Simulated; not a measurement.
# Si: relaxation and set-up runs

Aim: relax Si, then run the references that a scan would need.

Computed with an electronic-structure code (DFT PBE, scalar-relativistic, plane waves, PAW, unless a step's input says otherwise).

## (1) The structure to begin with

The structure is hexagonal, space group P6_3/mmc (No. 194). The conventional cell has a = 3.831 Å, b = 3.831 Å, c = 6.333 Å, α = 90.00°, β = 90.00°, γ = 120.00°. Around Si (site symmetry 3m) lie 4 Si at 2.35 to 2.37 Å.

Structure file:

```cif
data_structure
_symmetry_space_group_name_H-M 'P6_3/mmc'
_symmetry_Int_Tables_number 194
_cell_length_a 3.8313
_cell_length_b 3.8313
_cell_length_c 6.3326
_cell_angle_alpha 90.000
_cell_angle_beta 90.000
_cell_angle_gamma 120.000
_cell_volume 80.50
loop_
_atom_site_label
_atom_site_type_symbol
_atom_site_symmetry_multiplicity
_atom_site_Wyckoff_symbol
_atom_site_fract_x
_atom_site_fract_y
_atom_site_fract_z
_atom_site_occupancy
Si1 Si 4 f 0.33333 0.66667 0.06301 1
```

Source of the structure: the Materials Project (structure only).

## (2) Quick check of gap, pressure and forces

Input file input.yaml:

```yaml
crystal:
  lattice:
    - [3.8313174605, 0.0, 0.0]
    - [-1.9156587303, 3.3180182508, 0.0]
    - [0.0, 0.0, 6.3326220002]
  atoms:
    - { symbol: Si, position: [0.33333333, 0.66666667, 0.0630095] }
    - { symbol: Si, position: [0.66666667, 0.33333333, 0.5630095] }
    - { symbol: Si, position: [0.33333333, 0.66666667, 0.4369905] }
    - { symbol: Si, position: [0.66666667, 0.33333333, 0.9369905] }
basis:
  ecutwfc: 420
kpoints:
  mp_grid: { grid: [6, 6, 4] }
hamiltonian:
  xc: pbe
  pseudopotentials: { kind: paw, paw: { folder: soft_1 } }
scf:
  occupations: { method: gaussian, width: 0.1 }
output:
  forces: true
  stress: true
  eigenvalues: true
```

On the command line:

```sh
$ dft run input.yaml --threads 1 --pin off --max-ram 3072MiB --backend cpu --events-out ev --progress --plain --runs-dir out
```

The program printed (excerpt; [...] marks lines left out):

```text
[...]
SCF converged after 6 iterations
Free energy (F): -2543.171769 eV
[...]
E sigma→0 (E₀):  -2543.171756 eV
Entropy (-TS):   -0.000025 eV (-0.006 meV/atom)
Fermi energy:    6.627430 eV
[...]
--- Forces (eV/Å), atoms counted from 1 ---
  atom   1  Si     0.00000000     0.00000000    -0.01400573
  atom   2  Si    -0.00000000    -0.00000000    -0.01400573
  atom   3  Si     0.00000000     0.00000000     0.01400573
  atom   4  Si    -0.00000000    -0.00000000     0.01400573
[...]
--- Stress (GPa, compression-positive) ---
        1.539733       0.000000       0.000000
        0.000000       1.539733       0.000000
        0.000000       0.000000       1.338455
  P = ⅓ Tr σ = 1.4726 GPa (14.726 kbar)
--- Band table (eV; the first three rows and the last of 21) ---
  k-point 0: bands = ["-5.7729", "-3.4896", "-0.7947", "4.9043", "4.9043", "6.0723", "6.4236", "6.4236", "7.4513", "8.4228", "8.4228", "8.7626"]
[...]
```

Wall time 2.5 s (1 thread of Arm Neoverse N1, shared host); peak memory 0.29 GiB.

From the probe: pressure 1.5 GPa, largest force 0.01 eV/Å, gap on this mesh 0.42 eV. By this gap the next run takes a mesh of 12×12×6 and a smearing of 0.02 eV.

## (3) The relaxation

input.yaml: that of step 2 with these lines changed.

```diff
@@ -13,3 +13,3 @@
 kpoints:
-  mp_grid: { grid: [6, 6, 4] }
+  mp_grid: { grid: [12, 12, 6] }
 hamiltonian:
@@ -18,3 +18,3 @@
 scf:
-  occupations: { method: gaussian, width: 0.1 }
+  occupations: { method: gaussian, width: 0.02 }
 output:
@@ -23 +23,6 @@
   eigenvalues: true
+relax:
+  adjacent_minimum: "off"
+  f_tol: 0.005
+  max_steps: 80
+  cell: { stress_tol: 0.05 }
```

On the command line:

```sh
$ dft run input.yaml --threads 1 --pin off --max-ram 3072MiB --backend cpu --events-out ev --progress --plain --runs-dir out
```

The program printed:

```text
Warning: RAYON_NUM_THREADS=1 ignored (pool sized by the plan → 1); use --threads N
Engine: dft, aarch64-unknown-linux-gnu
Pseudopotentials: kind: paw
Pseudopotential: Si, paw, valence charge 4, recommended cutoff 420 eV (normal), <dir>
Functional definition: PBE
  parameter kappa = 0.804
  parameter beta = 0.06672455060314922
  exchange = pbe_x(kappa = kappa, mu = beta*pi^2/3)
  correlation = pbe_c(beta = beta)
Crystal: 4 atoms, lattice volume = 80.503 Å³
Basis set: ecut = 420 eV, 1581 PW (Γ), exchange–correlation on 54×54×90 points (8 copies of the dense FFT grid, shifted against one another)
Bands: 12, of which v1, the nominal top of the filled ones, is band 8 counted from 1 (7 counted from 0)
Symmetry: 24 space group operations
Space group: P63/mmc (ITA 194), of the structure as read, at distance tolerance 4.3e-5 Å
k-points: 76 of 864
Non-local potential: Si, projectors of the file, l = 0: 2, l = 1: 2, l = 2: 1
PAW form: soft (Blöchl's): semilocal exchange-correlation on the pseudo side does not see the compensation charge
PAW one-centre angular grid: Si, 110 points (default); XC on 64 Gauss nodes
Initial density: superposition of atomic densities (chi_scale 0.1, normalization cell)
Initial wavefunctions: pseudopotential atomic-orbital guess
Functional: x = pbe(κ = 0.804, μ = 0.2195149727645171), c = pbe(β = 0.06672455060314922)
SCF iter   1: F=—  HF=-2543.554749 eV  |F-HF|=—  |Δ(HF+E_count)|=         —  Δρ=4.59e-2  dr2=1.55e0  ethr=3.10e-3  ⟨swp⟩=7.5  Hψ=7359  notcnv=0
preconditioner: auto → none  [insulator: Δε(μ)=0.741 eV  Ē_g=7.998 eV  σ=0.020 eV  W_gap=1.00  n_scr=10 (ndim 8)  ℏωp=16.6 eV  f_vac=0.000  D(μ)=0.00/eV (n_scr^D=0)  ε∞_Penn≈5.3]
SCF iter   2: F=—  HF=-2543.242121 eV  |F-HF|=—  |Δ(HF+E_count)|=   3.13e-1  Δρ=2.03e-2  dr2=2.62e-1  ethr=3.10e-3  ⟨swp⟩=3.0  Hψ=2407  notcnv=0
SCF iter   3: F=—  HF=-2543.196895 eV  |F-HF|=—  |Δ(HF+E_count)|=   4.52e-2  Δρ=1.58e-3  dr2=1.28e-3  ethr=1.64e-3  ⟨swp⟩=2.1  Hψ=1113  notcnv=0
SCF iter   4: F=—  HF=-2543.197539 eV  |F-HF|=—  |Δ(HF+E_count)|=   6.44e-4  Δρ=2.39e-4  dr2=2.81e-5  ethr=8.00e-6  ⟨swp⟩=2.1  Hψ=1811  notcnv=0
SCF iter   5: F=—  HF=-2543.197519 eV  |F-HF|=—  |Δ(HF+E_count)|=   2.00e-5  Δρ=3.05e-5  dr2=9.32e-7  ethr=1.76e-7  ⟨swp⟩=2.4  Hψ=1477  notcnv=0
SCF iter   6: F=-2543.197519 eV  HF=-2543.197519 eV  |F-HF|=1.62e-8  |Δ(HF+E_count)|=   7.13e-7  Δρ=9.82e-6  dr2=7.38e-8  ethr=6.25e-10  ⟨swp⟩=7.0  Hψ=5207  notcnv=0
SCF 1 converged in 6 iterations: F = -2543.197519 eV  dr2 = 7.38e-8
relax step   1: F+E_penalty+E_count = -2543.19751928 eV  Δ(F+E_penalty+E_count) = +0.000e0 eV  max|allowed force component| = 4.740e-3 eV/Å  Δτ_max = 0.0000 Å  P = +1.416 GPa  Ω = 80.503 Å³  (6 SCF iters, dr2 threshold 1.00e-7 eV, accepted)
Crystal: 4 atoms, lattice volume = 81.468 Å³
Basis set: ecut = 420 eV, 1605 PW (Γ), exchange–correlation on 54×54×90 points (8 copies of the dense FFT grid, shifted against one another)
Initial density: handed on by an earlier stage of this run
Initial wavefunctions: those handed on with the density
iter 1 solved again at ethr=2.83e-6 eV; its pass at ethr=3.10e-3 eV (dr2=4.53e-4 eV) is discarded
SCF iter   1: F=—  HF=-2543.202863 eV  |F-HF|=—  |Δ(HF+E_count)|=         —  Δρ=6.64e-4  dr2=5.03e-4  ethr=2.83e-6  ⟨swp⟩=2.5  Hψ=7677  notcnv=0
preconditioner: auto → none  [insulator: Δε(μ)=0.440 eV  Ē_g=7.818 eV  σ=0.020 eV  W_gap=1.00  n_scr=10 (ndim 8)  ℏωp=16.5 eV  f_vac=0.000  D(μ)=0.00/eV (n_scr^D=0)  ε∞_Penn≈5.4]
SCF iter   2: F=—  HF=-2543.202731 eV  |F-HF|=—  |Δ(HF+E_count)|=   1.32e-4  Δρ=2.63e-4  dr2=7.14e-5  ethr=2.83e-6  ⟨swp⟩=2.0  Hψ=1364  notcnv=0
SCF iter   3: F=—  HF=-2543.202685 eV  |F-HF|=—  |Δ(HF+E_count)|=   4.58e-5  Δρ=2.83e-5  dr2=5.18e-7  ethr=4.46e-7  ⟨swp⟩=2.0  Hψ=1521  notcnv=0
SCF iter   4: F=-2543.202686 eV  HF=-2543.202686 eV  |F-HF|=7.61e-9  |Δ(HF+E_count)|=   4.51e-7  Δρ=2.47e-6  dr2=5.15e-9  ethr=2.50e-9  ⟨swp⟩=6.0  Hψ=4756  notcnv=0
SCF 2 converged in 4 iterations: F = -2543.202686 eV  dr2 = 5.15e-9
relax step   2: F+E_penalty+E_count = -2543.20268570 eV  Δ(F+E_penalty+E_count) = -5.166e-3 eV  max|allowed force component| = 5.109e-4 eV/Å  Δτ_max = 0.0003 Å  P = +0.313 GPa  Ω = 81.468 Å³  energy of the carried Pulay correction = -1.679e-5 eV  (4 SCF iters, dr2 threshold 4.00e-7 eV, accepted)
Crystal: 4 atoms, lattice volume = 81.747 Å³
Basis set: ecut = 420 eV, 1617 PW (Γ), exchange–correlation on 54×54×90 points (8 copies of the dense FFT grid, shifted against one another)
iter 1 solved again at ethr=2.37e-7 eV; its pass at ethr=3.10e-3 eV (dr2=3.80e-5 eV) is discarded
SCF iter   1: F=—  HF=-2543.203003 eV  |F-HF|=—  |Δ(HF+E_count)|=         —  Δρ=1.91e-4  dr2=4.23e-5  ethr=2.37e-7  ⟨swp⟩=2.2  Hψ=7391  notcnv=0
preconditioner: auto → none  [insulator: Δε(μ)=0.451 eV  Ē_g=7.807 eV  σ=0.020 eV  W_gap=1.00  n_scr=10 (ndim 8)  ℏωp=16.4 eV  f_vac=0.000  D(μ)=0.00/eV (n_scr^D=0)  ε∞_Penn≈5.4]
SCF iter   2: F=—  HF=-2543.202961 eV  |F-HF|=—  |Δ(HF+E_count)|=   4.20e-5  Δρ=7.60e-5  dr2=5.98e-6  ethr=2.37e-7  ⟨swp⟩=2.0  Hψ=1330  notcnv=0
SCF iter   3: F=-2543.202960 eV  HF=-2543.202960 eV  |F-HF|=3.44e-8  |Δ(HF+E_count)|=   1.08e-6  Δρ=8.26e-6  dr2=4.51e-8  ethr=1.55e-9  ⟨swp⟩=3.9  Hψ=4373  notcnv=0
SCF 3 converged in 3 iterations: F = -2543.202960 eV  dr2 = 4.51e-8
relax step   3: F+E_penalty+E_count = -2543.20295967 eV  Δ(F+E_penalty+E_count) = -2.740e-4 eV  max|allowed force component| = 8.103e-4 eV/Å  Δτ_max = 0.0002 Å  P = +0.008 GPa  Ω = 81.747 Å³  energy of the carried Pulay correction = -2.160e-5 eV  (3 SCF iters, dr2 threshold 2.48e-7 eV, accepted)
Initial wavefunctions: pseudopotential atomic-orbital guess (no wavefunctions were taken with the density)
iter 1 solved again at ethr=9.27e-8 eV; its pass at ethr=3.10e-3 eV (dr2=1.48e-5 eV) is discarded
SCF iter   1: F=—  HF=-2543.203012 eV  |F-HF|=—  |Δ(HF+E_count)|=         —  Δρ=9.10e-6  dr2=4.54e-8  ethr=9.27e-8  ⟨swp⟩=3.1  Hψ=10228  notcnv=0
preconditioner: auto → none  [insulator: Δε(μ)=0.453 eV  Ē_g=7.808 eV  σ=0.020 eV  W_gap=1.00  n_scr=10 (ndim 8)  ℏωp=16.4 eV  f_vac=0.000  D(μ)=0.00/eV (n_scr^D=0)  ε∞_Penn≈5.4]
SCF iter   2: F=—  HF=-2543.202979 eV  |F-HF|=—  |Δ(HF+E_count)|=   3.35e-5  Δρ=4.78e-6  dr2=1.24e-8  ethr=2.84e-10  ⟨swp⟩=2.1  Hψ=1538  notcnv=0
SCF iter   3: F=—  HF=-2543.202979 eV  |F-HF|=—  |Δ(HF+E_count)|=   5.52e-8  Δρ=5.75e-7  dr2=3.79e-10  ethr=7.73e-11  ⟨swp⟩=2.1  Hψ=1479  notcnv=0
SCF iter   4: F=-2543.202979 eV  HF=-2543.202979 eV  |F-HF|=1.82e-11  |Δ(HF+E_count)|=  4.64e-11  Δρ=2.05e-7  dr2=3.70e-11  ethr=1.00e-12  ⟨swp⟩=5.9  Hψ=4146  notcnv=0
SCF 4 converged in 4 iterations: F = -2543.202979 eV  dr2 = 3.70e-11
relax step   4: F+E_penalty+E_count = -2543.20297905 eV  Δ(F+E_penalty+E_count) = -1.937e-5 eV  max|allowed force component| = 8.111e-4 eV/Å  Δτ_max = 0.0000 Å  P = +0.008 GPa  Ω = 81.747 Å³  stress off target by 1.32e-2 GPa  SCF on the basis re-selected at this cell (its energy is not comparable with the rows above)  (4 SCF iters)
basis re-selected at this cell: Δ(F+E_penalty+E_count) = -1.937e-5 eV, ΔP = -0.000 GPa vs the last step (what re-selecting the basis moved, of the pressure what is left beyond the Pulay correction that the steps carried, after the strain that the cell walked since its last selection, with what the two solves' SCF thresholds leave and, on support functions, any second-order correction that the steps lacked; it is no measure of the basis error at this ecutwfc). This SCF's stress stands 1.32e-2 GPa from its target on what of the cell is left free (relax.cell.stress_tol is 5.00e-2 GPa) and its largest allowed force component is 8.11e-4 eV/Å (relax.f_tol is 5.00e-3 eV/Å): within both
SCF converged after 4 iterations
Free energy (F): -2543.202979 eV
Harris-Foulkes:  -2543.202979 eV  (|F-HF|=1.82e-11)
Internal energy: -2543.202979 eV  (E = F + TS)
E sigma→0 (E₀):  -2543.202979 eV
Fermi energy:    6.475258 eV
--- Per-component energies (eV) ---
  E_band       = 15.992298
  E_kinetic    = 161.333854
  E_local      = -101.535948  (includes V_loc(G=0)·N_el)
  E_nonlocal   = 90.709472
  E_hartree    = 30.919119
  E_xc         = -225.087799
  E_vxc        = -190.029418  (∫ρ·V_xc dr)
  E_paw        = -2046.212368  (= ΣΔE_a)
  E_vpaw       = -6.324104  (= ΣTr[D̂ρ^β])
  E_aug_tail   = 0.000151  (compensation charges beyond the density's cutoff)
  E_ewald      = -453.329460
  E_smearing   = -0.000000  (= −TS)
  E_closure    = 0.000000  (closes the sum)
  Σ components = -2543.202979   (vs F -2543.202979, Δ=0.00e0)
--- Forces (eV/Å), atoms counted from 1 ---
  atom   1  Si     0.00000000    -0.00000000     0.00081106
  atom   2  Si    -0.00000000    -0.00000000     0.00081106
  atom   3  Si     0.00000000    -0.00000000    -0.00081106
  atom   4  Si    -0.00000000    -0.00000000    -0.00081106
  max |Σ_I F_I| component: 4.39e-17 eV/Å
--- Stress (GPa, compression-positive) ---
        0.004737       0.000000       0.000000
        0.000000       0.004737       0.000000
        0.000000       0.000000       0.013249
  P = ⅓ Tr σ = 0.0076 GPa (0.076 kbar)
--- Band table (eV; the first three rows and the last of 76) ---
  k-point 0: bands = ["-5.8311", "-3.5872", "-0.8814", "4.7553", "4.7553", "5.9156", "6.2492", "6.2492", "7.2393", "8.2636", "8.2636", "8.5640"]
  k-point 1: bands = ["-5.7426", "-3.9020", "-0.3996", "4.8240", "4.8240", "5.0569", "6.0855", "6.0855", "7.3295", "8.4128", "8.4128", "8.8909"]
  k-point 2: bands = ["-5.4799", "-4.4964", "0.6911", "3.5641", "5.0248", "5.0248", "5.7235", "5.7235", "7.5945", "8.5258", "8.7699", "8.7699"]
  k-point 75: bands = ["-2.4451", "-2.4451", "-1.1096", "-1.1096", "1.8533", "1.8533", "4.2886", "4.2886", "7.8112", "7.8112", "9.8848", "9.8848"]
--- Relaxed structure (3 steps of the walk, 3 accepted, 1 SCFs on fresh bases) ---
  F+E_penalty+E_count = -2543.20297905 eV   max|allowed force component| = 8.111e-4 eV/Å   (the final SCF, on the basis selected at the relaxed cell)
  cell:  # Å, volume = 81.7472 Å³
    - [3.851082179156133, 2.9016300260391433e-11, 0.0]
    - [-1.925541089603195, 3.3351349991962373, 0.0]
    - [0.0, 0.0, 6.364681225767886]
  atoms:
    - { symbol: Si, position: [0.3333333333333332, 0.6666666666666665, 0.06293207477971484] }
    - { symbol: Si, position: [0.6666666666666665, 0.33333333333333326, 0.5629320747797149] }
    - { symbol: Si, position: [0.3333333333333332, 0.6666666666666665, 0.43706792522028504] }
    - { symbol: Si, position: [0.6666666666666665, 0.33333333333333326, 0.9370679252202849] }
```

It took 33 s on 1 thread of Arm Neoverse N1, shared host; peak memory 0.35 GiB.

Relaxation path:

| step | E - E(step 1) (eV/cell) | largest force component (eV/Å) | pressure (GPa) | volume (Å³) |
| --- | --- | --- | --- | --- |
| 1 | 0.0000 | 0.0047 | 1.42 | 80.50 |
| 2 | -0.0052 | 0.0005 | 0.31 | 81.47 |
| 3 | -0.0054 | 0.0008 | 0.01 | 81.75 |
| 4 | -0.0055 | 0.0008 | 0.01 | 81.75 |

Step 1 is the start. Step 4 repeats the geometry before it on a plane-wave basis chosen anew for that cell, so its energy need not be comparable with the rows above.

|  | before | after | change |
| --- | --- | --- | --- |
| a (Å) | 3.831 | 3.851 | +0.5 % |
| b (Å) | 3.831 | 3.851 | +0.5 % |
| c (Å) | 6.333 | 6.365 | +0.5 % |
| volume (Å³/atom) | 20.13 | 20.44 | +1.5 % |
| shortest distance (Å) | 2.352 | 2.363 | +0.5 % |
| space group (0.01 Å) | P6_3/mmc | P6_3/mmc | same |

The run keeps the 24 symmetry operations of the start, so it could not have lowered the symmetry.

## (4) Variant: xc_grid 3, ecutwfc left out

Input file input.yaml:

```yaml
crystal:
  lattice:
    - [3.8510821792, 0.0, 0.0]
    - [-1.9255410896, 3.3351349992, 0.0]
    - [0.0, 0.0, 6.3646812258]
  atoms:
    - { symbol: Si, position: [0.3333333333, 0.6666666667, 0.0629320748] }
    - { symbol: Si, position: [0.6666666667, 0.3333333333, 0.5629320748] }
    - { symbol: Si, position: [0.3333333333, 0.6666666667, 0.4370679252] }
    - { symbol: Si, position: [0.6666666667, 0.3333333333, 0.9370679252] }
basis:
  xc_grid: 3
kpoints:
  mp_grid: { grid: [12, 12, 6] }
hamiltonian:
  xc: pbe
  pseudopotentials: { kind: paw, paw: { folder: soft_1 } }
scf:
  occupations: { method: gaussian, width: 0.02 }
output:
  forces: true
  eigenvalues: true
  stress: true
```

On the command line:

```sh
$ dft run input.yaml --threads 1 --pin off --max-ram 3072MiB --backend cpu --events-out ev --progress --plain --runs-dir out
```

The program printed (excerpt; [...] marks lines left out):

```text
Warning: RAYON_NUM_THREADS=1 ignored (pool sized by the plan → 1); use --threads N
[...]
[... 3 set-up lines as earlier in the session ...]
[...]
Crystal: 4 atoms, lattice volume = 81.747 Å³
Basis set: ecut = 420 eV, 1617 PW (Γ), exchange–correlation on 81×81×135 points (27 copies of the dense FFT grid, shifted against one another)
Bands: 12, of which v1, the nominal top of the filled ones, is band 8 counted from 1 (7 counted from 0)
[... 2 set-up lines as earlier in the session ...]
k-points: 76 of 864
[...]
SCF iter   1: F=—  HF=-2543.542983 eV  |F-HF|=—  |Δ(HF+E_count)|=         —  Δρ=4.50e-2  dr2=1.51e0  ethr=3.10e-3  ⟨swp⟩=7.5  Hψ=7336  notcnv=0
[...]
SCF iter   6: F=-2543.202979 eV  HF=-2543.202979 eV  |F-HF|=2.16e-8  |Δ(HF+E_count)|=   7.15e-7  Δρ=1.10e-5  dr2=9.28e-8  ethr=6.25e-10  ⟨swp⟩=7.0  Hψ=5257  notcnv=0
[...]
SCF converged after 6 iterations
Free energy (F): -2543.202979 eV
[...]
E sigma→0 (E₀):  -2543.202979 eV
Fermi energy:    6.475137 eV
[...]
--- Forces (eV/Å), atoms counted from 1 ---
  atom   1  Si     0.00000000    -0.00000000     0.00081483
  atom   2  Si     0.00000000     0.00000000     0.00081483
  atom   3  Si    -0.00000000    -0.00000000    -0.00081483
  atom   4  Si     0.00000000     0.00000000    -0.00081483
[...]
--- Stress (GPa, compression-positive) ---
        0.004638      -0.000000       0.000000
       -0.000000       0.004638       0.000000
        0.000000       0.000000       0.012916
  P = ⅓ Tr σ = 0.0074 GPa (0.074 kbar)
--- Band table (eV; the first three rows and the last of 76) ---
  k-point 0: bands = ["-5.8312", "-3.5873", "-0.8816", "4.7552", "4.7552", "5.9155", "6.2490", "6.2490", "7.2392", "8.2635", "8.2635", "8.5639"]
[...]
```

Wall time 8.4 s (1 thread of Arm Neoverse N1, shared host); peak memory 0.36 GiB.

| run | ending | energy change | pressure (GPa) | gap (eV) | force (eV/Å) | cycles | time |
| --- | --- | --- | --- | --- | --- | --- | --- |
| step 3 | converged | 0 | 0.0 | 0.45 | 0.00 | - | 33 s |
| variant | converged | 0.0 meV/atom | 0.0 | 0.45 | 0.00 | 6 | 8.4 s |

Changing the numerical grids leaves the energy as it was (0.0 meV/atom).

(Continued in part 2 of 2.)
